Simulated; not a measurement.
# P₂W: an internal coordinate against the cell, part 2 of 2

A grid of calculations on P₂W (Cmc2_1, No. 36; 6 atoms in the cell), to see where the energy is lowest and how it rises around there.

DFT PBE, scalar-relativistic, plane waves, PAW. The steps go on from the part before.

## Step 6: Grid point (0.157 Å, 12.82 Å³)

Contents of input.yaml:

```yaml
crystal:
  lattice:
    - [1.5152584853, -5.3317100295, 0.0]
    - [1.5152584853, 5.3317100295, 0.0]
    - [0.0, 0.0, 4.7597952957]
  atoms:
    - { symbol: P, position: [0.5696145756, 0.4303854244, 0.3828106233] }
    - { symbol: P, position: [0.4303854244, 0.5696145756, 0.8828106233] }
    - { symbol: P, position: [0.7017865952, 0.2982134048, 0.7000215162] }
    - { symbol: P, position: [0.2982134048, 0.7017865952, 0.2000215162] }
    - { symbol: W, position: [0.906732677, 0.093267323, 0.531455615] }
    - { symbol: W, position: [0.093267323, 0.906732677, 0.031455615] }
basis:
  ecutwfc: 420
kpoints:
  mp_grid: { grid: [6, 6, 4] }
hamiltonian:
  xc: pbe
scf:
  occupations: { method: gaussian, width: 0.15 }
output:
  forces: true
  stress: true
  eigenvalues: true
```

Launch:

```console
dft run input.yaml --threads 4 --pin off --max-ram 8192MiB --backend cpu --events-out ev --progress --plain --runs-dir out
```

Standard output (excerpt; [...] marks lines left out):

```text
Warning: RAYON_NUM_THREADS=4 ignored (pool sized by the plan → 4); use --threads N
[...]
Pseudopotentials: kind: paw
Pseudopotential: P, paw, valence charge 5, recommended cutoff 420 eV (normal), P.paw
Pseudopotential: W, paw, valence charge 14, recommended cutoff 420 eV (normal), W.paw
Functional definition: PBE
[...]
Crystal: 6 atoms, lattice volume = 76.908 Å³
[...]
  atom   3  P      0.00000000    -0.20738993     1.51963063
  atom   4  P      0.00000000     0.20738993     1.51963063
  atom   5  W      0.00000000     0.05127908    -3.84120848
  atom   6  W      0.00000000    -0.05127908    -3.84120848
[...]
--- Stress (GPa, compression-positive) ---
       43.877517       0.000000       0.000000
        0.000000      43.879468       0.000000
        0.000000       0.000000      49.115132
  P = ⅓ Tr σ = 45.6240 GPa (456.240 kbar)
--- Band table (eV; the first three rows and the last of 39) ---
[...]
```

It took 1.7 s on 4 threads of Arm Neoverse V2, shared host; peak memory 0.38 GiB.

Energy on the map's scale: 339 meV/atom.

## Step 7: Grid point (0.261 Å, 12.82 Å³)

input.yaml, as its differences from that of step 6:

```diff
@@ -10,4 +10,4 @@
     - { symbol: P, position: [0.2982134048, 0.7017865952, 0.2000215162] }
-    - { symbol: W, position: [0.906732677, 0.093267323, 0.531455615] }
-    - { symbol: W, position: [0.093267323, 0.906732677, 0.031455615] }
+    - { symbol: W, position: [0.906732677, 0.093267323, 0.5523141179] }
+    - { symbol: W, position: [0.093267323, 0.906732677, 0.0523141179] }
 basis:
```

Launch:

```console
dft run input.yaml --threads 4 --pin off --max-ram 8192MiB --backend cpu --events-out ev --progress --plain --runs-dir out
```

Standard output (excerpt; [...] marks lines left out):

```text
Warning: RAYON_NUM_THREADS=4 ignored (pool sized by the plan → 4); use --threads N
[...]
[... 4 set-up lines as earlier in the session ...]
[...]
Crystal: 6 atoms, lattice volume = 76.908 Å³
[...]
  atom   3  P      0.00000000     0.12830763     2.25395368
  atom   4  P      0.00000000    -0.12830763     2.25395368
  atom   5  W      0.00000000     0.05839235    -6.47545930
  atom   6  W      0.00000000    -0.05839235    -6.47545930
[...]
--- Stress (GPa, compression-positive) ---
       51.482987       0.000000       0.000000
        0.000000      43.745782       0.000000
        0.000000       0.000000      56.871412
  P = ⅓ Tr σ = 50.7001 GPa (507.001 kbar)
--- Band table (eV; the first three rows and the last of 39) ---
[...]
```

Run time: 1.6 s. Hardware: 4 threads of Arm Neoverse V2, shared host; peak memory 0.38 GiB.

That is 510 meV/atom from the zero.

## Step 8: Point (0.261 Å, 16.57 Å³)

input.yaml, as its differences from that of step 7:

```diff
@@ -2,5 +2,5 @@
   lattice:
-    - [1.5152584853, -5.3317100295, 0.0]
-    - [1.5152584853, 5.3317100295, 0.0]
-    - [0.0, 0.0, 4.7597952957]
+    - [1.6507463502, -5.8084484972, 0.0]
+    - [1.6507463502, 5.8084484972, 0.0]
+    - [0.0, 0.0, 5.1853956196]
   atoms:
```

Launch:

```console
dft run input.yaml --threads 4 --pin off --max-ram 8192MiB --backend cpu --events-out ev --progress --plain --runs-dir out
```

Standard output (excerpt; [...] marks lines left out):

```text
[...]
SCF converged after 6 iterations
Free energy (F): -23793.431191 eV
[...]
E sigma→0 (E₀):  -23793.420659 eV
Entropy (-TS):   -0.021065 eV (-3.511 meV/atom)
Fermi energy:    13.308091 eV
[...]
--- Forces (eV/Å), atoms counted from 1 ---
  atom   1  P      0.00000000     0.10412023     1.74801827
  atom   2  P      0.00000000    -0.10412023     1.74801827
  atom   3  P      0.00000000     0.33035952     1.02864810
  atom   4  P      0.00000000    -0.33035952     1.02864810
  atom   5  W     -0.00000000     0.25649073    -2.77666167
  atom   6  W      0.00000000    -0.25649073    -2.77666167
[...]
--- Stress (GPa, compression-positive) ---
       -9.349176       0.000000       0.000000
        0.000000     -17.603631       0.000000
        0.000000       0.000000     -10.766374
  P = ⅓ Tr σ = -12.5731 GPa (-125.731 kbar)
--- Band table (eV; the first three rows and the last of 39) ---
[...]
```

It took 1.9 s on 4 threads of Arm Neoverse V2, shared host; peak memory 0.42 GiB.

Energy on the map's scale: 223 meV/atom.

## Step 9: The run at (0.052 Å, 14.07 Å³)

Contents of input.yaml:

```yaml
crystal:
  lattice:
    - [1.5630684656, -5.4999380606, 0.0]
    - [1.5630684656, 5.4999380606, 0.0]
    - [0.0, 0.0, 4.9099780675]
  atoms:
    - { symbol: P, position: [0.5696145756, 0.4303854244, 0.3828106233] }
    - { symbol: P, position: [0.4303854244, 0.5696145756, 0.8828106233] }
    - { symbol: P, position: [0.7017865952, 0.2982134048, 0.7000215162] }
    - { symbol: P, position: [0.2982134048, 0.7017865952, 0.2000215162] }
    - { symbol: W, position: [0.906732677, 0.093267323, 0.5105971121] }
    - { symbol: W, position: [0.093267323, 0.906732677, 0.0105971121] }
basis:
  ecutwfc: 420
kpoints:
  mp_grid: { grid: [6, 6, 4] }
hamiltonian:
  xc: pbe
scf:
  occupations: { method: gaussian, width: 0.15 }
output:
  forces: true
  stress: true
  eigenvalues: true
```

Launch:

```console
dft run input.yaml --threads 4 --pin off --max-ram 8192MiB --backend cpu --events-out ev --progress --plain --runs-dir out
```

Standard output (excerpt; [...] marks lines left out):

```text
[...]
SCF converged after 6 iterations
Free energy (F): -23794.518892 eV
[...]
E sigma→0 (E₀):  -23794.512360 eV
Entropy (-TS):   -0.013064 eV (-2.177 meV/atom)
Fermi energy:    16.318117 eV
[...]
--- Forces (eV/Å), atoms counted from 1 ---
  atom   1  P      0.00000000    -0.14645502     0.54341001
  atom   2  P      0.00000000     0.14645502     0.54341001
  atom   3  P      0.00000000    -0.16149635     0.42861394
  atom   4  P      0.00000000     0.16149635     0.42861394
  atom   5  W      0.00000000     0.01495779    -0.97201495
  atom   6  W      0.00000000    -0.01495779    -0.97201495
[...]
--- Stress (GPa, compression-positive) ---
       13.129293      -0.000000      -0.000000
       -0.000000      13.699184       0.000000
       -0.000000       0.000000      14.079135
  P = ⅓ Tr σ = 13.6359 GPa (136.359 kbar)
--- Band table (eV; the first three rows and the last of 39) ---
[...]
```

Run time: 2 s. Hardware: 4 threads of Arm Neoverse V2, shared host; peak memory 0.39 GiB.

Energy on the map's scale: 42 meV/atom.

## Step 10: The run at (0.000 Å, 15.32 Å³)

Contents of input.yaml:

```yaml
crystal:
  lattice:
    - [1.6080850206, -5.6583369212, 0.0]
    - [1.6080850206, 5.6583369212, 0.0]
    - [0.0, 0.0, 5.0513860112]
  atoms:
    - { symbol: P, position: [0.5696145756, 0.4303854244, 0.3828106233] }
    - { symbol: P, position: [0.4303854244, 0.5696145756, 0.8828106233] }
    - { symbol: P, position: [0.7017865952, 0.2982134048, 0.7000215162] }
    - { symbol: P, position: [0.2982134048, 0.7017865952, 0.2000215162] }
    - { symbol: W, position: [0.906732677, 0.093267323, 0.5001678606] }
    - { symbol: W, position: [0.093267323, 0.906732677, 0.0001678606] }
basis:
  ecutwfc: 420
kpoints:
  mp_grid: { grid: [6, 6, 4] }
hamiltonian:
  xc: pbe
scf:
  occupations: { method: gaussian, width: 0.15 }
output:
  forces: true
  stress: true
  eigenvalues: true
```

Launch:

```console
dft run input.yaml --threads 4 --pin off --max-ram 8192MiB --backend cpu --events-out ev --progress --plain --runs-dir out
```

Standard output (excerpt; [...] marks lines left out):

```text
[...]
SCF converged after 6 iterations
Free energy (F): -23794.726989 eV
[...]
E sigma→0 (E₀):  -23794.719461 eV
Entropy (-TS):   -0.015056 eV (-2.509 meV/atom)
Fermi energy:    14.672164 eV
[...]
--- Forces (eV/Å), atoms counted from 1 ---
  atom   1  P      0.00000000     0.08202816    -0.00008517
  atom   2  P      0.00000000    -0.08202816    -0.00008517
  atom   3  P      0.00000000     0.14383506     0.00274997
  atom   4  P      0.00000000    -0.14383506     0.00274997
  atom   5  W      0.00000000    -0.02815644    -0.00265730
  atom   6  W      0.00000000     0.02815644    -0.00265730
[...]
--- Stress (GPa, compression-positive) ---
       -4.470856       0.000000       0.000000
        0.000000      -5.696668       0.000000
        0.000000       0.000000      -5.452676
  P = ⅓ Tr σ = -5.2067 GPa (-52.067 kbar)
--- Band table (eV; the first three rows and the last of 39) ---
[...]
```

Wall time 2 s (4 threads of Arm Neoverse V2, shared host); peak memory 0.4 GiB.

On the map this point reads 7 meV/atom.

## Step 11: The run at (0.000 Å, 14.49 Å³)

input.yaml, as its differences from that of step 10:

```diff
@@ -2,5 +2,5 @@
   lattice:
-    - [1.6080850206, -5.6583369212, 0.0]
-    - [1.6080850206, 5.6583369212, 0.0]
-    - [0.0, 0.0, 5.0513860112]
+    - [1.5783602041, -5.553744798, 0.0]
+    - [1.5783602041, 5.553744798, 0.0]
+    - [0.0, 0.0, 4.9580131359]
   atoms:
```

Launch:

```console
dft run input.yaml --threads 4 --pin off --max-ram 8192MiB --backend cpu --events-out ev --progress --plain --runs-dir out
```

Standard output (excerpt; [...] marks lines left out):

```text
[...]
SCF converged after 6 iterations
Free energy (F): -23794.720610 eV
[...]
E sigma→0 (E₀):  -23794.713577 eV
Entropy (-TS):   -0.014065 eV (-2.344 meV/atom)
Fermi energy:    15.728410 eV
[...]
--- Forces (eV/Å), atoms counted from 1 ---
  atom   1  P     -0.00000000    -0.10918999     0.01626943
  atom   2  P      0.00000000     0.10918999     0.01626943
  atom   3  P     -0.00000000    -0.18889116    -0.00315605
  atom   4  P      0.00000000     0.18889116    -0.00315605
  atom   5  W      0.00000000    -0.03917140    -0.01310484
  atom   6  W     -0.00000000     0.03917140    -0.01310484
[...]
--- Stress (GPa, compression-positive) ---
        6.115542       0.000000       0.000000
        0.000000       6.658633       0.000000
        0.000000       0.000000       5.806283
  P = ⅓ Tr σ = 6.1935 GPa (61.935 kbar)
--- Band table (eV; the first three rows and the last of 39) ---
[...]
```

Run time: 2 s. Hardware: 4 threads of Arm Neoverse V2, shared host; peak memory 0.39 GiB.

That is 8 meV/atom from the zero.

## Step 12: Grid point (−0.209 Å, 13.65 Å³)

Contents of input.yaml:

```yaml
crystal:
  lattice:
    - [1.5474337408, -5.4449244641, 0.0]
    - [1.5474337408, 5.4449244641, 0.0]
    - [0.0, 0.0, 4.8608655959]
  atoms:
    - { symbol: P, position: [0.5696145756, 0.4303854244, 0.3828106233] }
    - { symbol: P, position: [0.4303854244, 0.5696145756, 0.8828106233] }
    - { symbol: P, position: [0.7017865952, 0.2982134048, 0.7000215162] }
    - { symbol: P, position: [0.2982134048, 0.7017865952, 0.2000215162] }
    - { symbol: W, position: [0.906732677, 0.093267323, 0.4584508548] }
    - { symbol: W, position: [0.093267323, 0.906732677, -0.0415491452] }
basis:
  ecutwfc: 420
kpoints:
  mp_grid: { grid: [6, 6, 4] }
hamiltonian:
  xc: pbe
scf:
  occupations: { method: gaussian, width: 0.15 }
output:
  forces: true
  stress: true
  eigenvalues: true
```

Launch:

```console
dft run input.yaml --threads 4 --pin off --max-ram 8192MiB --backend cpu --events-out ev --progress --plain --runs-dir out
```

Standard output (excerpt; [...] marks lines left out):

```text
Warning: RAYON_NUM_THREADS=4 ignored (pool sized by the plan → 4); use --threads N
[...]
[... 4 set-up lines as earlier in the session ...]
[...]
Crystal: 6 atoms, lattice volume = 81.912 Å³
[...]
  atom   3  P     -0.00000000    -2.22133960    -2.11530970
  atom   4  P     -0.00000000     2.22133960    -2.11530970
  atom   5  W      0.00000000    -0.52561773     3.75078373
  atom   6  W      0.00000000     0.52561773     3.75078373
[...]
--- Stress (GPa, compression-positive) ---
       25.587880       0.000000       0.000000
        0.000000      30.326514       0.000000
        0.000000       0.000000      18.230961
  P = ⅓ Tr σ = 24.7151 GPa (247.151 kbar)
--- Band table (eV; the first three rows and the last of 39) ---
[...]
```

Run time: 1.9 s. Hardware: 4 threads of Arm Neoverse V2, shared host; peak memory 0.39 GiB.

On the map this point reads 207 meV/atom.

## Step 13: Point (−0.104 Å, 15.74 Å³)

Contents of input.yaml:

```yaml
crystal:
  lattice:
    - [1.6225783643, -5.7093343629, 0.0]
    - [1.6225783643, 5.7093343629, 0.0]
    - [0.0, 0.0, 5.0969131276]
  atoms:
    - { symbol: P, position: [0.5696145756, 0.4303854244, 0.3828106233] }
    - { symbol: P, position: [0.4303854244, 0.5696145756, 0.8828106233] }
    - { symbol: P, position: [0.7017865952, 0.2982134048, 0.7000215162] }
    - { symbol: P, position: [0.2982134048, 0.7017865952, 0.2000215162] }
    - { symbol: W, position: [0.906732677, 0.093267323, 0.4793093577] }
    - { symbol: W, position: [0.093267323, 0.906732677, -0.0206906423] }
basis:
  ecutwfc: 420
kpoints:
  mp_grid: { grid: [6, 6, 4] }
hamiltonian:
  xc: pbe
scf:
  occupations: { method: gaussian, width: 0.15 }
output:
  forces: true
  stress: true
  eigenvalues: true
```

Launch:

```console
dft run input.yaml --threads 4 --pin off --max-ram 8192MiB --backend cpu --events-out ev --progress --plain --runs-dir out
```

Standard output (excerpt; [...] marks lines left out):

```text
Warning: RAYON_NUM_THREADS=4 ignored (pool sized by the plan → 4); use --threads N
[...]
[... 4 set-up lines as earlier in the session ...]
[...]
Crystal: 6 atoms, lattice volume = 94.434 Å³
[...]
  atom   3  P     -0.00000000    -0.02665466    -0.69227467
  atom   4  P      0.00000000     0.02665466    -0.69227467
  atom   5  W      0.00000000    -0.19920972     1.29811339
  atom   6  W     -0.00000000     0.19920972     1.29811339
[...]
--- Stress (GPa, compression-positive) ---
       -8.087059       0.000000      -0.000000
        0.000000      -9.110576      -0.000000
       -0.000000      -0.000000      -9.995921
  P = ⅓ Tr σ = -9.0645 GPa (-90.645 kbar)
--- Band table (eV; the first three rows and the last of 39) ---
[...]
```

It took 2 s on 4 threads of Arm Neoverse V2, shared host; peak memory 0.4 GiB.

That is 50 meV/atom from the zero.

## Step 14: All points together

121 points were computed. Energies in meV/atom, from the relaxed crystal:

```csv
"volume per atom at fixed shape (Å³) ↓, shift of W5 along [0 0 1], its symmetry partners moved alike (measured in the relaxed cell) (Å) →",−0.261,−0.209,−0.157,−0.104,−0.052,0.000,0.052,0.104,0.157,0.209,0.261
16.99,257,217,185,163,149,145,149,163,186,219,260
16.57,219,175,141,117,102,97,102,117,142,178,223
16.16,189,142,105,78,62,57,62,79,106,145,195
15.74,168,118,78,50,32,27,32,50,80,122,177
15.32,159,105,63,32,13,7,13,33,65,111,170
14.90,163,106,60,27,7,0,7,28,64,113,178
14.49,183,121,72,36,15,8,16,39,77,131,201
14.07,220,154,101,63,41,33,42,66,108,167,243
13.65,277,207,151,111,86,78,88,115,160,224,306
13.23,359,284,224,181,155,147,157,187,236,304,393
12.82,468,388,324,279,251,243,254,286,339,413,510
```

The largest force on an atom (eV/Å) at each point:

| volume per atom at fixed shape (Å³) ↓, shift of W5 along [0 0 1], its symmetry partners moved alike (measured in the relaxed cell) (Å) → | −0.261 | −0.209 | −0.157 | −0.104 | −0.052 | 0.000 | 0.052 | 0.104 | 0.157 | 0.209 | 0.261 |
| --- | --- | --- | --- | --- | --- | --- | --- | --- | --- | --- | --- |
| 16.99 | 2.5 | 2.0 | 1.5 | 1.0 | 0.6 | 0.6 | 0.7 | 1.0 | 1.5 | 2.0 | 2.5 |
| 16.57 | 2.7 | 2.2 | 1.7 | 1.1 | 0.6 | 0.5 | 0.6 | 1.1 | 1.7 | 2.3 | 2.8 |
| 16.16 | 2.9 | 2.4 | 1.8 | 1.2 | 0.6 | 0.4 | 0.6 | 1.2 | 1.9 | 2.5 | 3.1 |
| 15.74 | 3.2 | 2.6 | 2.0 | 1.3 | 0.7 | 0.3 | 0.7 | 1.4 | 2.0 | 2.7 | 3.4 |
| 15.32 | 3.4 | 2.8 | 2.1 | 1.4 | 0.7 | 0.1 | 0.7 | 1.5 | 2.2 | 3.0 | 3.7 |
| 14.90 | 3.7 | 3.0 | 2.3 | 1.5 | 0.8 | 0.0 | 0.8 | 1.6 | 2.5 | 3.3 | 4.1 |
| 14.49 | 4.0 | 3.3 | 2.5 | 1.7 | 0.8 | 0.2 | 0.9 | 1.8 | 2.7 | 3.6 | 4.5 |
| 14.07 | 4.3 | 3.5 | 2.7 | 1.8 | 0.9 | 0.4 | 1.0 | 1.9 | 2.9 | 4.0 | 4.9 |
| 13.65 | 4.6 | 3.8 | 2.9 | 1.9 | 1.0 | 0.6 | 1.1 | 2.1 | 3.2 | 4.3 | 5.4 |
| 13.23 | 5.0 | 4.1 | 3.1 | 2.1 | 1.3 | 0.9 | 1.2 | 2.3 | 3.5 | 4.7 | 5.9 |
| 12.82 | 5.4 | 4.4 | 3.3 | 2.3 | 1.6 | 1.1 | 1.3 | 2.6 | 3.8 | 5.2 | 6.5 |

## Step 15: Results

What follows sums up all 2 parts. Changes of volume or cell count from the first structure of part 1.

| quantity | value |
| --- | --- |
| relaxed cell (conventional) | a = 3.187 Å, b = 11.213 Å, c = 5.005 Å, α = 90.00°, β = 90.00°, γ = 90.00° |
| space group (0.01 Å) | Cmc2_1 (No. 36) |
| volume | 14.90 Å³/atom |
| formation energy (elements from runs with the same settings, not shown) | -0.41 eV/atom |
| lowest point | (0.000 Å, 14.90 Å³), 0 meV/atom |
| highest computed point | (0.261 Å, 12.82 Å³), 510 meV/atom above the lowest |
| largest force on an atom (eV/Å) | 0.0 at (0.000 Å, 14.90 Å³) to 6.5 at (0.261 Å, 12.82 Å³); 0.0 at the lowest point |
| time for all points | 3.9 min on 4 threads, shared host |

What this shows: The relaxed volume is 1.8 % larger than at the start. PBE usually gives cells somewhat too large. The lowest computed point is at (0.000 Å, 14.90 Å³), which is the relaxed crystal itself. The highest computed point, (0.261 Å, 12.82 Å³), lies 510 meV/atom above the lowest. The cutoff or the k-mesh is coarse on purpose, so the map is rough. A rigid map gives upper bounds: relaxing the other coordinates can only lower a point. The runs treat W without spin-orbit coupling. 
